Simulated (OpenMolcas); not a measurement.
# Pt⁵⁺ among point charges: CASSCF and CASPT2 levels and susceptibility, part 2 of 2

How does a field of 6 point charges split the states of Pt⁵⁺, and what χT follows?

OpenMolcas 26.06; ANO-RCC-VDZP, DKH2, active space 5 electrons in 5 orbitals (5d), orbitals: per spin and parity. Surroundings: 6 point charges of -1.7 e arranged as an octahedron (Oh), 2.07 Å from the ion. The steps go on from the part before.

**7. CASPT2: IPEA 0.25, imaginary shift 0.1 (closed shells correlated: 5s 5p)**

Input file a.inp:

```
>>> COPY JOB001 $Project.JobIph
&CASPT2
Multistate=1 1
Frozen=14 16
IPEA=0.25
Imaginary=0.1
MaxIter=60
WThr=0.0 0.3 0.05
PrWF=0.5
NoMix
>>> COPY JOB002 $Project.JobIph
&CASPT2
Multistate=24 1 2 3 4 5 6 7 8 9 10 11 12 13 14 15 16 17 18 19 20 21 22
23 24
NoMult
Frozen=14 16
IPEA=0.25
Imaginary=0.1
MaxIter=60
WThr=0.0 0.3 0.05
PrWF=0.5
NoMix
>>> COPY JOB003 $Project.JobIph
&CASPT2
Multistate=75 1 2 3 4 5 6 7 8 9 10 11 12 13 14 15 16 17 18 19 20 21 22
23 24 25 26 27 28 29 30 31 32 33 34 35 36 37 38 39 40 41 42 43 44 45 46
47 48 49 50 51 52 53 54 55 56 57 58 59 60 61 62 63 64 65 66 67 68 69 70
71 72 73 74 75
NoMult
Frozen=14 16
IPEA=0.25
Imaginary=0.1
MaxIter=60
WThr=0.0 0.3 0.05
PrWF=0.5
NoMix
```

Output:

```text
Orbital specifications:
      -----------------------

      Symmetry species                           1   2
                                                ag  au
      Frozen orbitals                           14  16
      Inactive orbitals                          1   3
      Active orbitals                            5   0
      Secondary orbitals                         7  13
      Deleted orbitals                           0   0
      Number of basis functions                 27  32
Type of calculation                        SS-CASPT2
      Fock operator                              state-specific
      IPEA shift                                 0.25
      Real shift                                 0.00
      Imaginary shift                            0.10
      The input orbitals will be transformed to quasi-canonical
Reference energy:      -18403.3456708265
      E2 (Non-variational):      -0.1713124731
      Shift correction:          -0.0000655433
      E2 (Variational):          -0.1713780165
      Total energy:          -18403.5170488430
      Residual norm:              0.0000000274
      Reference weight:           0.96851
      Contributions to the CASPT2 correlation energy
      Active & Virtual Only:         -0.0367826273
      One Inactive Excited:          -0.0890857455
      Two Inactive Excited:          -0.0454441003
::    CASPT2 Root  1     Total energy: -18403.51704884
Orbital specifications:
      -----------------------

      Symmetry species                           1   2
                                                ag  au
      Frozen orbitals                           14  16
      Inactive orbitals                          1   3
      Active orbitals                            5   0
      Secondary orbitals                         7  13
      Deleted orbitals                           0   0
      Number of basis functions                 27  32
Type of calculation                        SS-CASPT2
      Fock operator                              state-specific
      IPEA shift                                 0.25
      Real shift                                 0.00
      Imaginary shift                            0.10
      The input orbitals will be transformed to quasi-canonical
Reference energy:      -18403.2232847507
      E2 (Non-variational):      -0.1796356846
      Shift correction:          -0.0000785474
      E2 (Variational):          -0.1797142320
      Total energy:          -18403.4029989827
      Residual norm:              0.0000005956
      Reference weight:           0.96642
      Contributions to the CASPT2 correlation energy
      Active & Virtual Only:         -0.0414014784
      One Inactive Excited:          -0.0904384942
      Two Inactive Excited:          -0.0477957120
Reference energy:      -18403.2232847507
      E2 (Non-variational):      -0.1792854385
      Shift correction:          -0.0000776783
      E2 (Variational):          -0.1793631168
      Total energy:          -18403.4026478675
      Residual norm:              0.0000006168
      Reference weight:           0.96658
      Contributions to the CASPT2 correlation energy
      Active & Virtual Only:         -0.0412419281
      One Inactive Excited:          -0.0903121208
      Two Inactive Excited:          -0.0477313897
::    CASPT2 Root  1     Total energy: -18403.40299898
::    CASPT2 Root  2     Total energy: -18403.40264787
::    CASPT2 Root  3     Total energy: -18403.40307905
::    CASPT2 Root  4     Total energy: -18403.39234227
::    CASPT2 Root  5     Total energy: -18403.39231165
::    CASPT2 Root  6     Total energy: -18403.39232933
::    CASPT2 Root  7     Total energy: -18403.38846108
::    CASPT2 Root  8     Total energy: -18403.38840638
::    CASPT2 Root  9     Total energy: -18403.38756571
::    CASPT2 Root 10     Total energy: -18403.36908469
::    CASPT2 Root 11     Total energy: -18403.36910734
::    CASPT2 Root 12     Total energy: -18403.36906577
::    CASPT2 Root 13     Total energy: -18403.36373501
::    CASPT2 Root 14     Total energy: -18403.36366082
::    CASPT2 Root 15     Total energy: -18403.35553409
::    CASPT2 Root 16     Total energy: -18403.35484422
::    CASPT2 Root 17     Total energy: -18403.35525363
::    CASPT2 Root 18     Total energy: -18403.30665241
::    CASPT2 Root 19     Total energy: -18403.30680564
::    CASPT2 Root 20     Total energy: -18403.30683114
::    CASPT2 Root 21     Total energy: -18403.30528634
::    CASPT2 Root 22     Total energy: -18403.29645964
::    CASPT2 Root 23     Total energy: -18403.29645744
::    CASPT2 Root 24     Total energy: -18403.29658167
Orbital specifications:
      -----------------------

      Symmetry species                           1   2
                                                ag  au
      Frozen orbitals                           14  16
      Inactive orbitals                          1   3
      Active orbitals                            5   0
      Secondary orbitals                         7  13
      Deleted orbitals                           0   0
      Number of basis functions                 27  32
Type of calculation                        SS-CASPT2
      Fock operator                              state-specific
      IPEA shift                                 0.25
      Real shift                                 0.00
      Imaginary shift                            0.10
      The input orbitals will be transformed to quasi-canonical
Reference energy:      -18403.1723428693
      E2 (Non-variational):      -0.1799970553
      Shift correction:          -0.0000710282
      E2 (Variational):          -0.1800680836
      Total energy:          -18403.3524109529
      Residual norm:              0.0000002102
      Reference weight:           0.96699
      Contributions to the CASPT2 correlation energy
      Active & Virtual Only:         -0.0406658155
      One Inactive Excited:          -0.0933110672
      Two Inactive Excited:          -0.0460201726
Reference energy:      -18403.1723428693
      E2 (Non-variational):      -0.1799554439
      Shift correction:          -0.0000709884
      E2 (Variational):          -0.1800264324
      Total energy:          -18403.3523693017
      Residual norm:              0.0000002100
      Reference weight:           0.96701
      Contributions to the CASPT2 correlation energy
      Active & Virtual Only:         -0.0406445373
      One Inactive Excited:          -0.0932982706
      Two Inactive Excited:          -0.0460126360
::    CASPT2 Root  1     Total energy: -18403.35241095
::    CASPT2 Root  2     Total energy: -18403.35236930
::    CASPT2 Root  3     Total energy: -18403.35252492
::    CASPT2 Root  4     Total energy: -18403.34264708
::    CASPT2 Root  5     Total energy: -18403.33986549
::    CASPT2 Root  6     Total energy: -18403.33963631
::    CASPT2 Root  7     Total energy: -18403.33980157
::    CASPT2 Root  8     Total energy: -18403.33763365
::    CASPT2 Root  9     Total energy: -18403.33742987
::    CASPT2 Root 10     Total energy: -18403.33744319
::    CASPT2 Root 11     Total energy: -18403.33306671
::    CASPT2 Root 12     Total energy: -18403.33309014
::    CASPT2 Root 13     Total energy: -18403.32820457
::    CASPT2 Root 14     Total energy: -18403.32270390
::    CASPT2 Root 15     Total energy: -18403.32268258
::    CASPT2 Root 16     Total energy: -18403.32276977
::    CASPT2 Root 17     Total energy: -18403.32050880
::    CASPT2 Root 18     Total energy: -18403.32045083
::    CASPT2 Root 19     Total energy: -18403.31304060
::    CASPT2 Root 20     Total energy: -18403.31310498
::    CASPT2 Root 21     Total energy: -18403.31310559
::    CASPT2 Root 22     Total energy: -18403.30323243
::    CASPT2 Root 23     Total energy: -18403.30337749
::    CASPT2 Root 24     Total energy: -18403.30336023
::    CASPT2 Root 25     Total energy: -18403.29589774
::    CASPT2 Root 26     Total energy: -18403.29378724
::    CASPT2 Root 27     Total energy: -18403.29382868
::    CASPT2 Root 28     Total energy: -18403.29389539
::    CASPT2 Root 29     Total energy: -18403.29387662
::    CASPT2 Root 30     Total energy: -18403.29398856
```

Time for this run: 12 s (1 thread, shared host).

SS-CASPT2: lowest energy less the reference's lowest, -0.1714 hartree; reference weights 0.959 to 0.969.

Spin-free states, with their symmetry labels:

```csv
state,degeneracy,E (cm-1),free-ion L (%)
6A1,1,0,S (100)
4T1,3,25051,G (73)
4T2,3,27373,G (96)
4E,2,28228,G (100)
4A1,1,28418,G (100)
4T2,3,32474,D (92)
4E,2,33657,D (100)
4T1,3,35519,P (74)
2T2,3,36129,I (58)
2A2,1,38277,I (78)
2T1,3,38909,I (82)
2T2,3,39406,I (82)
2E,2,40377,I (92)
2A1,1,41447,I (100)
2T2,3,42651,D (44)
2E,2,43142,D (71)
2T1,3,44765,F (60)
4T1,3,46152,F (98)
4A2,1,46476,F (100)
2T2,3,46907,G (39)
4T2,3,48405,F (90)
2A2,1,48537,F (79)
2E,2,48968,G (67)
2T1,3,48989,H (73)
```

With spin-orbit coupling:

| E (cm-1) | Degeneracy | Label | 2S+1 | g |
| --- | --- | --- | --- | --- |
| 0 | 2 | Γ7 | 6 | 3.15 3.15 3.15 |
| 200 | 4 | Γ8 | 6 |  |
| 16710 | 2 | Γ7 | 4 | 1.99 1.99 1.99 |
| 19840 | 4 | Γ8 | 4 |  |
| 25540 | 4 | Γ8 | 4 |  |
| 25960 | 2 | Γ7 | 4 | 2.95 2.95 2.95 |
| 26350 | 4 | Γ8 | 4 |  |
| 26360 | 2 | Γ6 | 4 | 1.33 1.33 1.33 |
| 28130 | 4 | Γ8 | 4 |  |
| 28340 | 2 | Γ7 | 4 | 3.65 3.65 3.65 |
| 28950 | 2 | Γ6 | 4 | 3.73 3.73 3.73 |
| 29140 | 4 | Γ8 | 4 |  |
| 29650 | 2 | Γ6 | 4 | 1.90 1.90 1.90 |
| 30050 | 4 | Γ8 | 4 |  |
| 30400 | 4 | Γ8 | 4 |  |
| 30720 | 4 | Γ8 | 4 |  |
| 31790 | 2 | Γ7 | 4 | 1.95 1.95 1.95 |
| 34500 | 2 | Γ6 | 4 | 0.66 0.66 0.66 |
| 35230 | 2 | Γ6 | 4 | 1.63 1.63 1.63 |
| 36260 | 4 | Γ8 | 4 |  |
| 37900 | 2 | Γ7 | 4 | 1.55 1.55 1.55 |
| 39110 | 2 | Γ7 | 4 | 0.01 0.01 0.01 |
| 39210 | 4 | Γ8 | 4 |  |
| 40720 | 4 | Γ8 | 2 |  |

Powder χT (cm³ K/mol): 0.97 at 2 K, 1.04 at 5 K, 1.14 at 10 K, 1.35 at 20 K, 1.98 at 50 K, 2.86 at 100 K, 3.34 at 150 K, 3.58 at 200 K, 3.71 at 250 K, 3.78 at 300 K.

A ligand-field fit to the states below 45000 cm-1 gives 10Dq = 4858 cm-1, B = 783 cm-1 and C = 3861 cm-1 (C/B = 4.93), with a deviation of 510 cm-1.

**8. The methods side by side**

A. CASSCF
B. SS-CASPT2, IPEA 0.25, imaginary shift 0.1 (closed shells correlated: 5s 5p)

| method | ground state | first gap with spin-orbit (cm-1) | χT at 300 K |
| --- | --- | --- | --- |
| A | 6A1 | 163.3 | 3.90 |
| B | 6A1 | 199.2 | 3.78 |

**9. What came out**

The summary covers parts 1 to 2.

| quantity | value |
| --- | --- |
| method | SS-CASPT2, IPEA 0.25, imaginary shift 0.1 (closed shells correlated: 5s 5p) |
| spin-free ground state | 6A1, 1-fold in its orbital part |
| lowest level | 2-fold Γ7, g = 3.15, 3.15, 3.15 |
| next level | 199.2 cm⁻¹ |
| χT at 300 K | 3.78 cm³ K/mol |
| effective moment at 300 K | 5.50 μB |

Cost by method:

```
                                              method  time of its own steps  time with the reference
                                           A. CASSCF                   38 s                     38 s
B. SS-CASPT2, IPEA 0.25, imaginary shift 0.1, +5s 5p                   12 s                     50 s
```

Times are of one thread on a shared host.

In words: The spin-free ground state (6A1) comes to 100 % from free-ion S terms and keeps the highest spin of the shell. χT at 300 K is 3.78, against 4.39 cm³ K/mol for the spin alone, so spin-orbit coupling lowers it. An active space of the d shell alone favours high spin; real ions in strong fields can be low spin. A ligand-field fit to the states below 45000 cm-1 gives 10Dq = 4858 cm-1, B = 783 cm-1 and C = 3861 cm-1 (C/B = 4.93), with a deviation of 510 cm-1. CASPT2 does not keep the components of a term degenerate, and the means are used. The field of point charges can differ much from that of real complexes. With metal d orbitals alone active, the gaps between spin states are rough; where two lie within a few thousand cm-1, their order is open. This is an electrostatic model: the charges have no orbitals.

Timing: of two timed runs behind this, the shorter needed 8.4 s of wall time and the longer 29 s, on one thread of AMD EPYC 7R13 (Zen 3) or Arm Neoverse V1. Launch command: `OMP_NUM_THREADS=1 MOLCAS_MEM=1689 MOLCAS_PROJECT=a pymolcas a.inp > a.log`. The machines were shared, so the times are rough.
